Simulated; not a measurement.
# TeBr4: a trial structure relaxed, part 2 of 3

Aim: relax TeBr4 from this start, structure listed in a database for this formula (C2/c, No. 15), and see where it ends.

DFT PBE, scalar-relativistic, plane waves, PAW. The steps go on from the part before.

## (3) Relaxing cell and atoms

The input, input.yaml:

```yaml
crystal:
  lattice:
    - [9.0812157094, -5.5577388, 0.0]
    - [9.0812157094, 5.5577388, 0.0]
    - [-7.3381048586, 0.0, 14.6012037307]
  atoms:
    - { symbol: Te, position: [0.76736574, 0.23591134, 0.38951559] }
    - { symbol: Te, position: [0.23263426, 0.76408866, 0.61048441] }
    - { symbol: Te, position: [0.76408866, 0.23263426, 0.11048441] }
    - { symbol: Te, position: [0.23591134, 0.76736574, 0.88951559] }
    - { symbol: Te, position: [0.33711186, 0.38454725, 0.1824908] }
    - { symbol: Te, position: [0.66288814, 0.61545275, 0.8175092] }
    - { symbol: Te, position: [0.61545275, 0.66288814, 0.3175092] }
    - { symbol: Te, position: [0.38454725, 0.33711186, 0.6824908] }
    - { symbol: Br, position: [0.87316944, 0.36278432, 0.54907803] }
    - { symbol: Br, position: [0.12683056, 0.63721568, 0.45092197] }
    - { symbol: Br, position: [0.63721568, 0.12683056, 0.95092197] }
    - { symbol: Br, position: [0.36278432, 0.87316944, 0.04907803] }
    - { symbol: Br, position: [0.99308558, 0.00828571, 0.37580516] }
    - { symbol: Br, position: [0.00691442, 0.99171429, 0.62419484] }
    - { symbol: Br, position: [0.99171429, 0.00691442, 0.12419484] }
    - { symbol: Br, position: [0.00828571, 0.99308558, 0.87580516] }
    - { symbol: Br, position: [0.12144606, 0.62406886, 0.19192323] }
    - { symbol: Br, position: [0.87855394, 0.37593114, 0.80807677] }
    - { symbol: Br, position: [0.37593114, 0.87855394, 0.30807677] }
    - { symbol: Br, position: [0.62406886, 0.12144606, 0.69192323] }
    - { symbol: Br, position: [0.48996999, 0.50895745, 0.12446736] }
    - { symbol: Br, position: [0.51003001, 0.49104255, 0.87553264] }
    - { symbol: Br, position: [0.49104255, 0.51003001, 0.37553264] }
    - { symbol: Br, position: [0.50895745, 0.48996999, 0.62446736] }
    - { symbol: Br, position: [0.86648199, 0.35764158, 0.06259834] }
    - { symbol: Br, position: [0.13351801, 0.64235842, 0.93740166] }
    - { symbol: Br, position: [0.64235842, 0.13351801, 0.43740166] }
    - { symbol: Br, position: [0.35764158, 0.86648199, 0.56259834] }
    - { symbol: Br, position: [0.23699665, 0.2759437, 0.01535091] }
    - { symbol: Br, position: [0.76300335, 0.7240563, 0.98464909] }
    - { symbol: Br, position: [0.7240563, 0.76300335, 0.48464909] }
    - { symbol: Br, position: [0.2759437, 0.23699665, 0.51535091] }
    - { symbol: Br, position: [0.87889279, 0.37799571, 0.31345518] }
    - { symbol: Br, position: [0.12110721, 0.62200429, 0.68654482] }
    - { symbol: Br, position: [0.62200429, 0.12110721, 0.18654482] }
    - { symbol: Br, position: [0.37799571, 0.87889279, 0.81345518] }
    - { symbol: Br, position: [0.24874367, 0.26723788, 0.24659987] }
    - { symbol: Br, position: [0.75125633, 0.73276212, 0.75340013] }
    - { symbol: Br, position: [0.73276212, 0.75125633, 0.25340013] }
    - { symbol: Br, position: [0.26723788, 0.24874367, 0.74659987] }
basis:
  ecutwfc: 420
kpoints:
  mp_grid: { grid: [4, 4, 2] }
hamiltonian:
  xc: pbe
scf:
  occupations: { method: gaussian, width: 0.02 }
output:
  forces: true
  stress: true
  eigenvalues: true
relax:
  adjacent_minimum: "off"
  f_tol: 0.01
  max_steps: 80
  cell: { stress_tol: 0.05 }
```

Started as:

```console
$ dft run input.yaml --threads 8 --pin off --max-ram 20480MiB --backend cpu --events-out ev --progress --plain --runs-dir out
```

The program printed:

```text
Warning: RAYON_NUM_THREADS=8 ignored (pool sized by the plan → 8); use --threads N
Engine: dft, x86_64-unknown-linux-gnu
Pseudopotentials: kind: paw
Pseudopotential: Te, paw, valence charge 16, recommended cutoff 420 eV (normal), Te.paw
Pseudopotential: Br, paw, valence charge 7, recommended cutoff 420 eV (normal), Br.paw
Functional definition: PBE
  parameter kappa = 0.804
  parameter beta = 0.06672455060314922
  exchange = pbe_x(kappa = kappa, mu = beta*pi^2/3)
  correlation = pbe_c(beta = beta)
Crystal: 40 atoms, lattice volume = 1473.875 Å³
Basis set: ecut = 420 eV, 28789 PW (Γ), exchange–correlation on 144×144×240 points (8 copies of the dense FFT grid, shifted against one another)
Bands: 216, of which v1, the nominal top of the filled ones, is band 176 counted from 1 (175 counted from 0)
Symmetry: 4 space group operations
Space group: C2/c (ITA 15), of the structure as read, at distance tolerance 1.1e-4 Å
k-points: 14 of 32
Non-local potential: Te, projectors of the file, l = 0: 2, l = 1: 2, l = 2: 2, l = 3: 2
Non-local potential: Br, projectors of the file, l = 0: 2, l = 1: 2, l = 2: 2
PAW form: soft (Blöchl's): semilocal exchange-correlation on the pseudo side does not see the compensation charge
PAW one-centre angular grid: Te, 590 points (default); XC on 64 Gauss nodes
PAW one-centre angular grid: Br, 110 points (default); XC on 64 Gauss nodes
Initial density: superposition of atomic densities (neutral atoms: chi_scale 0, normalization atom), corrected by the library's trained network
Initial wavefunctions: pseudopotential atomic-orbital guess
Functional: x = pbe(κ = 0.804, μ = 0.2195149727645171), c = pbe(β = 0.06672455060314922)
SCF iter   1: F=—  HF=-144916.443613 eV  |F-HF|=—  |Δ(HF+E_count)|=         —  Δρ=1.35e-3  dr2=9.48e-2  ethr=1.77e-3  ⟨swp⟩=11.9  Hψ=16573  notcnv=0  defer=43
preconditioner: auto → Resta (q_TF=auto, 2.149 Å⁻¹)  ε∞=3.7  [insulator: Δε(μ)=2.468 eV  Ē_g=9.786 eV  σ=0.020 eV  W_gap=1.00  n_scr=252 (ndim 8)  ℏωp=16.0 eV  f_vac=0.085  D(μ)=0.00/eV (n_scr^D=0)  ε∞_Penn≈3.7]
SCF iter   2: F=—  HF=-144916.461414 eV  |F-HF|=—  |Δ(HF+E_count)|=   1.78e-2  Δρ=6.44e-4  dr2=8.29e-3  ethr=2.69e-5  ⟨swp⟩=4.0  Hψ=7190  notcnv=0  defer=425
SCF iter   3: F=—  HF=-144916.461672 eV  |F-HF|=—  |Δ(HF+E_count)|=   2.59e-4  Δρ=3.72e-4  dr2=1.73e-3  ethr=2.36e-6  ⟨swp⟩=2.5  Hψ=4043  notcnv=0  defer=425
SCF iter   4: F=—  HF=-144916.462839 eV  |F-HF|=—  |Δ(HF+E_count)|=   1.17e-3  Δρ=7.94e-5  dr2=1.36e-4  ethr=4.92e-7  ⟨swp⟩=2.0  Hψ=4503  notcnv=0  defer=425
SCF iter   5: F=—  HF=-144916.462816 eV  |F-HF|=—  |Δ(HF+E_count)|=   2.29e-5  Δρ=3.11e-5  dr2=2.75e-5  ethr=3.86e-8  ⟨swp⟩=2.0  Hψ=4951  notcnv=0  defer=425
SCF iter   6: F=—  HF=-144916.462529 eV  |F-HF|=—  |Δ(HF+E_count)|=   2.87e-4  Δρ=1.02e-5  dr2=3.95e-6  ethr=7.81e-9  ⟨swp⟩=2.0  Hψ=3943  notcnv=0  defer=425
SCF iter   7: F=—  HF=-144916.462530 eV  |F-HF|=—  |Δ(HF+E_count)|=   1.22e-6  Δρ=4.05e-6  dr2=5.61e-7  ethr=1.12e-9  ⟨swp⟩=2.0  Hψ=4155  notcnv=0  defer=425
SCF iter   8: F=-144916.462530 eV  HF=-144916.462530 eV  |F-HF|=3.90e-9  |Δ(HF+E_count)|=   8.47e-8  Δρ=1.71e-6  dr2=7.81e-8  ethr=2.84e-11  ⟨swp⟩=16.1  Hψ=15611  notcnv=0
SCF 1 converged in 8 iterations: F = -144916.462530 eV  dr2 = 7.81e-8
relax step   1: F+E_penalty+E_count = -144916.46253036 eV  Δ(F+E_penalty+E_count) = +0.000e0 eV  max|allowed force component| = 2.201e-1 eV/Å  Δτ_max = 0.0000 Å  P = +1.115 GPa  Ω = 1473.875 Å³  (8 SCF iters, dr2 threshold 1.00e-7 eV, accepted)
[... from here on, the SCF cycles and remarks between the steps are left out ...]
relax step   2: F+E_penalty+E_count = -144916.86259973 eV  Δ(F+E_penalty+E_count) = -4.001e-1 eV  max|allowed force component| = 9.288e-2 eV/Å  Δτ_max = 0.1553 Å  P = -0.002 GPa  Ω = 1651.973 Å³  energy of the carried Pulay correction = -1.338e-2 eV  (8 SCF iters, dr2 threshold 3.23e-6 eV, accepted)
relax step   3: F+E_penalty+E_count = -144916.90055112 eV  Δ(F+E_penalty+E_count) = -3.795e-2 eV  max|allowed force component| = 7.490e-2 eV/Å  Δτ_max = 0.0759 Å  P = +0.029 GPa  Ω = 1714.456 Å³  energy of the carried Pulay correction = -1.772e-2 eV  (8 SCF iters, dr2 threshold 5.39e-7 eV, accepted)
relax step   4: F+E_penalty+E_count = -144916.92464223 eV  Δ(F+E_penalty+E_count) = -2.409e-2 eV  max|allowed force component| = 2.059e-2 eV/Å  Δτ_max = 0.0443 Å  P = +0.072 GPa  Ω = 1734.501 Å³  energy of the carried Pulay correction = -1.907e-2 eV  (7 SCF iters, dr2 threshold 3.51e-7 eV, accepted)
relax step   5: F+E_penalty+E_count = -144916.93002164 eV  Δ(F+E_penalty+E_count) = -5.379e-3 eV  max|allowed force component| = 1.586e-2 eV/Å  Δτ_max = 0.0327 Å  P = +0.030 GPa  Ω = 1761.991 Å³  energy of the carried Pulay correction = -2.091e-2 eV  (9 SCF iters, dr2 threshold 2.65e-8 eV, accepted)
relax step   6: F+E_penalty+E_count = -144916.93098727 eV  Δ(F+E_penalty+E_count) = -9.656e-4 eV  max|allowed force component| = 9.537e-3 eV/Å  Δτ_max = 0.0211 Å  P = +0.002 GPa  Ω = 1779.127 Å³  energy of the carried Pulay correction = -2.204e-2 eV  (8 SCF iters, dr2 threshold 1.57e-8 eV, accepted)
relax step   7: F+E_penalty+E_count = -144916.93160746 eV  Δ(F+E_penalty+E_count) = -6.202e-4 eV  max|allowed force component| = 3.577e-3 eV/Å  Δτ_max = 0.0159 Å  P = -0.015 GPa  Ω = 1788.487 Å³  energy of the carried Pulay correction = -2.265e-2 eV  (9 SCF iters, accepted)
relax step   8: F+E_penalty+E_count = -144916.93264151 eV  Δ(F+E_penalty+E_count) = -1.034e-3 eV  max|allowed force component| = 8.683e-3 eV/Å  Δτ_max = 0.0196 Å  P = -0.021 GPa  Ω = 1793.294 Å³  energy of the carried Pulay correction = -2.296e-2 eV  (9 SCF iters, accepted)
relax step   9: F+E_penalty+E_count = -144916.93417946 eV  Δ(F+E_penalty+E_count) = -1.538e-3 eV  max|allowed force component| = 1.333e-2 eV/Å  Δτ_max = 0.0333 Å  P = -0.016 GPa  Ω = 1790.758 Å³  energy of the carried Pulay correction = -2.279e-2 eV  (10 SCF iters, accepted)
relax step  10: F+E_penalty+E_count = -144916.93550146 eV  Δ(F+E_penalty+E_count) = -1.322e-3 eV  max|allowed force component| = 8.108e-3 eV/Å  Δτ_max = 0.0312 Å  P = -0.008 GPa  Ω = 1783.202 Å³  energy of the carried Pulay correction = -2.230e-2 eV  (8 SCF iters, dr2 threshold 1.11e-8 eV, accepted)
relax step  11: F+E_penalty+E_count = -144916.95734692 eV  Δ(F+E_penalty+E_count) = -2.185e-2 eV  max|allowed force component| = 8.924e-3 eV/Å  Δτ_max = 0.0000 Å  P = +0.004 GPa  Ω = 1783.202 Å³  stress off target by 1.27e-2 GPa  SCF on the basis re-selected at this cell (its energy is not comparable with the rows above)  (6 SCF iters)
basis re-selected at this cell: Δ(F+E_penalty+E_count) = -2.185e-2 eV, ΔP = +0.012 GPa vs the last step (what re-selecting the basis moved, of the pressure what is left beyond the Pulay correction that the steps carried, after the strain that the cell walked since its last selection, with what the two solves' SCF thresholds leave and, on support functions, any second-order correction that the steps lacked; it is no measure of the basis error at this ecutwfc). The dense FFT grid was sized anew with the basis: this SCF ran on 80×80×120 points, the steps before it on 72×72×120, so part of this shift can come from that change (see relax.cell in the input reference). This SCF's stress stands 1.27e-2 GPa from its target on what of the cell is left free (relax.cell.stress_tol is 5.00e-2 GPa) and its largest allowed force component is 8.92e-3 eV/Å (relax.f_tol is 1.00e-2 eV/Å): within both
SCF converged after 6 iterations
Free energy (F): -144916.957347 eV
Harris-Foulkes:  -144916.957347 eV  (|F-HF|=2.50e-9)
Internal energy: -144916.957347 eV  (E = F + TS)
E sigma→0 (E₀):  -144916.957347 eV
Fermi energy:    1.303458 eV
--- Per-component energies (eV) ---
  E_band       = -4311.076093
  E_kinetic    = 5663.518509
  E_local      = -32002.322715  (includes V_loc(G=0)·N_el)
  E_nonlocal   = -238.446023
  E_hartree    = 14882.841207
  E_xc         = -9420.435749
  E_vxc        = -4096.367366  (∫ρ·V_xc dr)
  E_paw        = -109188.833419  (= ΣΔE_a)
  E_vpaw       = -3403.140095  (= ΣTr[D̂ρ^β])
  E_aug_tail   = -0.001549  (compensation charges beyond the density's cutoff)
  E_ewald      = -14613.277607
  E_smearing   = -0.000000  (= −TS)
  E_closure    = -0.000000  (closes the sum)
  Σ components = -144916.957347   (vs F -144916.957347, Δ=0.00e0)
--- Forces (eV/Å), atoms counted from 1 ---
  atom   1  Te    -0.00477855    -0.00684585     0.00892425
  atom   2  Te     0.00477855     0.00684585    -0.00892425
  atom   3  Te     0.00477855    -0.00684585    -0.00892425
  atom   4  Te    -0.00477855     0.00684585     0.00892425
  atom   5  Te    -0.00733641     0.00219837    -0.00669747
  atom   6  Te     0.00733641    -0.00219837     0.00669747
  atom   7  Te     0.00733641     0.00219837     0.00669747
  atom   8  Te    -0.00733641    -0.00219837    -0.00669747
  atom   9  Br    -0.00073724    -0.00136534    -0.00586385
  atom  10  Br     0.00073724     0.00136534     0.00586385
  atom  11  Br     0.00073724    -0.00136534     0.00586385
  atom  12  Br    -0.00073724     0.00136534    -0.00586385
  atom  13  Br    -0.00160017     0.00405183    -0.00073035
  atom  14  Br     0.00160017    -0.00405183     0.00073035
  atom  15  Br     0.00160017     0.00405183     0.00073035
  atom  16  Br    -0.00160017    -0.00405183    -0.00073035
  atom  17  Br    -0.00002137    -0.00183057     0.00166071
  atom  18  Br     0.00002137     0.00183057    -0.00166071
  atom  19  Br     0.00002137    -0.00183057    -0.00166071
  atom  20  Br    -0.00002137     0.00183057     0.00166071
  atom  21  Br    -0.00073156     0.00362253    -0.00243975
  atom  22  Br     0.00073156    -0.00362253     0.00243975
  atom  23  Br     0.00073156     0.00362253     0.00243975
  atom  24  Br    -0.00073156    -0.00362253    -0.00243975
  atom  25  Br    -0.00584295     0.00041452    -0.00047017
  atom  26  Br     0.00584295    -0.00041452     0.00047017
  atom  27  Br     0.00584295     0.00041452     0.00047017
  atom  28  Br    -0.00584295    -0.00041452    -0.00047017
  atom  29  Br     0.00126284     0.00283252     0.00545565
  atom  30  Br    -0.00126284    -0.00283252    -0.00545565
  atom  31  Br    -0.00126284     0.00283252    -0.00545565
  atom  32  Br     0.00126284    -0.00283252     0.00545565
  atom  33  Br     0.00226180     0.00185246     0.00054024
  atom  34  Br    -0.00226180    -0.00185246    -0.00054024
  atom  35  Br    -0.00226180     0.00185246    -0.00054024
  atom  36  Br     0.00226180    -0.00185246     0.00054024
  atom  37  Br     0.00383105    -0.00052086    -0.00101063
  atom  38  Br    -0.00383105     0.00052086     0.00101063
  atom  39  Br    -0.00383105    -0.00052086     0.00101063
  atom  40  Br     0.00383105     0.00052086    -0.00101063
  max |Σ_I F_I| component: 2.60e-18 eV/Å
--- Stress (GPa, compression-positive) ---
        0.009811       0.000000       0.002869
        0.000000      -0.007264       0.000000
        0.002869       0.000000       0.009888
  P = ⅓ Tr σ = 0.0041 GPa (0.041 kbar)
--- Band table (eV; the first three rows and the last of 14) ---
  k-point 0: bands = ["-37.5731", "-37.5731", "-37.5731", "-37.5731", "-37.5730", "-37.5730", "-37.5730", "-37.5730", "-37.5590", "-37.5590", "-37.5590", "-37.5590", "-37.5590", "-37.5590", "-37.5589", "-37.5589", "-37.5420", "-37.5420", "-37.5419", "-37.5418", "-37.5415", "-37.5415", "-37.5414", "-37.5414", "-37.5305", "-37.5305", "-37.5305", "-37.5305", "-37.5257", "-37.5257", "-37.5256", "-37.5256", "-37.5252", "-37.5252", "-37.5251", "-37.5251", "-37.5132", "-37.5132", "-37.5131", "-37.5131", "-14.4379", "-14.4127", "-14.2918", "-14.2709", "-14.2680", "-14.2635", "-14.2631", "-14.2623", "-13.3225", "-13.3145", "-13.3117", "-13.3076", "-13.3074", "-13.3049", "-13.3021", "-13.2988", "-13.2905", "-13.2847", "-13.2650", "-13.2629", "-13.2562", "-13.2558", "-13.2514", "-13.2457", "-13.1987", "-13.1977", "-13.0233", "-13.0221", "-13.0119", "-13.0115", "-13.0108", "-13.0073", "-10.0441", "-10.0379", "-10.0255", "-10.0243", "-10.0213", "-10.0078", "-9.8313", "-9.7986", "-4.0816", "-4.0620", "-4.0341", "-4.0299", "-3.7702", "-3.7636", "-3.7547", "-3.7546", "-3.7441", "-3.7371", "-3.6738", "-3.6688", "-3.6091", "-3.6069", "-3.5992", "-3.5836", "-3.5718", "-3.5677", "-3.5049", "-3.4635", "-3.4469", "-3.4415", "-3.4173", "-3.4098", "-1.5824", "-1.5526", "-1.5362", "-1.5065", "-1.4661", "-1.4493", "-1.4159", "-1.3994", "-1.3753", "-1.3441", "-1.3037", "-1.2939", "-1.2816", "-1.2379", "-1.2229", "-1.2126", "-1.1726", "-1.1551", "-1.1236", "-1.1227", "-1.0927", "-1.0729", "-1.0544", "-1.0284", "-0.9839", "-0.9250", "-0.9117", "-0.8947", "-0.8878", "-0.8362", "-0.8285", "-0.8038", "-0.7843", "-0.7790", "-0.7433", "-0.7225", "-0.6643", "-0.6498", "-0.6447", "-0.6422", "-0.6267", "-0.5601", "-0.5482", "-0.5265", "-0.4871", "-0.4746", "-0.4421", "-0.4352", "-0.4153", "-0.4104", "-0.4086", "-0.4078", "-0.3997", "-0.3673", "-0.3471", "-0.3456", "-0.3339", "-0.3186", "-0.2726", "-0.2644", "-0.2629", "-0.2612", "-0.2580", "-0.2344", "-0.2269", "-0.1771", "-0.1465", "-0.1321", "-0.1194", "-0.1030", "-0.1004", "-0.0207", "2.7205", "2.7434", "2.7441", "2.7816", "2.8173", "2.8488", "2.9250", "2.9383", "2.9703", "3.0189", "3.0302", "3.0593", "3.0632", "3.0895", "3.1141", "3.1168", "3.1243", "3.1357", "3.1629", "3.1729", "3.2986", "3.3443", "3.3952", "3.4160", "6.0615", "6.8271", "6.9682", "7.0761", "7.3374", "7.3378", "7.4050", "7.4549", "7.5567", "7.5730", "7.5772", "7.6345", "7.7282", "7.7486", "7.8433", "7.8657"]
[... 3 lines left out ...]
--- Relaxed structure (10 steps of the walk, 10 accepted, 1 SCFs on fresh bases) ---
  F+E_penalty+E_count = -144916.95734692 eV   max|allowed force component| = 8.924e-3 eV/Å   (the final SCF, on the basis selected at the relaxed cell)
  cell:  # Å, volume = 1783.2020 Å³
    - [9.837042012067364, -5.730936297425395, 0.0497226852344607]
    - [9.837042012067364, 5.730936297425395, 0.04972268523446051]
    - [-7.868906213943394, -2.4080842621256046e-16, 15.775634612775654]
  atoms:
    - { symbol: Te, position: [0.7642650667699094, 0.23792795409430878, 0.3812143014340527] }
    - { symbol: Te, position: [0.2357349332300909, 0.7620720459056914, 0.6187856985659472] }
    - { symbol: Te, position: [0.7620720459056916, 0.2357349332300911, 0.1187856985659473] }
    - { symbol: Te, position: [0.2379279540943086, 0.7642650667699091, 0.8812143014340527] }
    - { symbol: Te, position: [0.349639071952753, 0.39061332358995127, 0.18728606340530543] }
    - { symbol: Te, position: [0.6503609280472469, 0.6093866764100486, 0.8127139365946945] }
    - { symbol: Te, position: [0.6093866764100486, 0.6503609280472469, 0.3127139365946946] }
    - { symbol: Te, position: [0.39061332358995127, 0.34963907195275296, 0.6872860634053054] }
    - { symbol: Br, position: [0.859435033416252, 0.3576952164681555, 0.5299192301515399] }
    - { symbol: Br, position: [0.14056496658374784, 0.6423047835318444, 0.47008076984846003] }
    - { symbol: Br, position: [0.6423047835318443, 0.14056496658374765, 0.9700807698484598] }
    - { symbol: Br, position: [0.3576952164681555, 0.859435033416252, 0.029919230151540015] }
    - { symbol: Br, position: [0.9868330917110486, 0.016755906134978404, 0.3704556214893232] }
    - { symbol: Br, position: [0.013166908288951368, 0.9832440938650217, 0.6295443785106769] }
    - { symbol: Br, position: [0.9832440938650215, 0.013166908288951382, 0.12954437851067677] }
    - { symbol: Br, position: [0.01675590613497835, 0.9868330917110486, 0.870455621489323] }
    - { symbol: Br, position: [0.1377803069000792, 0.623587627379407, 0.19355917527461863] }
    - { symbol: Br, position: [0.8622196930999209, 0.376412372620593, 0.8064408247253816] }
    - { symbol: Br, position: [0.37641237262059307, 0.862219693099921, 0.30644082472538126] }
    - { symbol: Br, position: [0.623587627379407, 0.13778030690007914, 0.6935591752746185] }
    - { symbol: Br, position: [0.49439718514764336, 0.503997478018623, 0.13403556384539572] }
    - { symbol: Br, position: [0.505602814852357, 0.4960025219813772, 0.8659644361546042] }
    - { symbol: Br, position: [0.4960025219813773, 0.505602814852357, 0.36596443615460417] }
    - { symbol: Br, position: [0.5039974780186229, 0.4943971851476432, 0.6340355638453958] }
    - { symbol: Br, position: [0.8580337598159303, 0.3524695679501077, 0.07414166887768488] }
    - { symbol: Br, position: [0.1419662401840696, 0.6475304320498921, 0.9258583311223152] }
    - { symbol: Br, position: [0.6475304320498921, 0.14196624018406953, 0.42585833112231514] }
    - { symbol: Br, position: [0.35246956795010775, 0.8580337598159304, 0.5741416688776848] }
    - { symbol: Br, position: [0.26057230594356645, 0.28447719944571376, 0.0326618902899025] }
    - { symbol: Br, position: [0.7394276940564335, 0.7155228005542862, 0.9673381097100976] }
    - { symbol: Br, position: [0.7155228005542864, 0.7394276940564337, 0.46733810971009754] }
    - { symbol: Br, position: [0.2844771994457137, 0.26057230594356634, 0.5326618902899024] }
    - { symbol: Br, position: [0.8632062047611676, 0.36976973313614087, 0.3067531077850666] }
    - { symbol: Br, position: [0.1367937952388324, 0.6302302668638591, 0.6932468922149334] }
    - { symbol: Br, position: [0.6302302668638591, 0.13679379523883237, 0.19324689221493335] }
    - { symbol: Br, position: [0.3697697331361409, 0.8632062047611677, 0.8067531077850666] }
    - { symbol: Br, position: [0.2662166352009071, 0.28285283020371516, 0.24818934796248684] }
    - { symbol: Br, position: [0.7337833647990929, 0.7171471697962847, 0.7518106520375132] }
    - { symbol: Br, position: [0.7171471697962848, 0.733783364799093, 0.2518106520375131] }
    - { symbol: Br, position: [0.2828528302037152, 0.2662166352009071, 0.7481893479624869] }
```

Run time: 6.1 min. Hardware: 8 threads of Intel Xeon 6975P-C (Granite Rapids), shared host; peak memory 14 GiB.

The steps of the relaxation:

| step | E - E(step 1) (eV/cell) | largest force component (eV/Å) | pressure (GPa) | volume (Å³) |
| --- | --- | --- | --- | --- |
| 1 | 0.0000 | 0.2201 | 1.12 | 1473.88 |
| 2 | -0.4001 | 0.0929 | 0.00 | 1651.97 |
| 3 | -0.4380 | 0.0749 | 0.03 | 1714.46 |
| 4 | -0.4621 | 0.0206 | 0.07 | 1734.50 |
| 5 | -0.4675 | 0.0159 | 0.03 | 1761.99 |
| 6 | -0.4685 | 0.0095 | 0.00 | 1779.13 |
| 7 | -0.4691 | 0.0036 | -0.02 | 1788.49 |
| 8 | -0.4701 | 0.0087 | -0.02 | 1793.29 |
| 9 | -0.4716 | 0.0133 | -0.02 | 1790.76 |
| 10 | -0.4730 | 0.0081 | -0.01 | 1783.20 |
| 11 | -0.4948 | 0.0089 | 0.00 | 1783.20 |

Step 1 is the start. Step 11 repeats the geometry before it on a plane-wave basis chosen anew for that cell, so its energy need not be comparable with the rows above.

|  | before | after | change |
| --- | --- | --- | --- |
| a (Å) | 10.647 | 11.385 | +6.9 % |
| b (Å) | 10.647 | 11.385 | +6.9 % |
| c (Å) | 16.341 | 17.629 | +7.9 % |
| α (°) | 112.52 | 112.44 | -0.1 % |
| β (°) | 112.52 | 112.44 | -0.1 % |
| γ (°) | 62.93 | 60.45 | -3.9 % |
| volume (Å³/atom) | 36.85 | 44.58 | +21.0 % |
| shortest distance (Å) | 2.516 | 2.543 | +1.1 % |
| space group (0.01 Å) | C2/c | C2/c | same |

The end holds layers, chains or molecules that no bond joins, and this functional has no dispersion term, so the space between them comes out too large.

Forces and stress were held to the start's 4 operations: a distortion of lower symmetry was not tested.

[end of part 2 of 3]
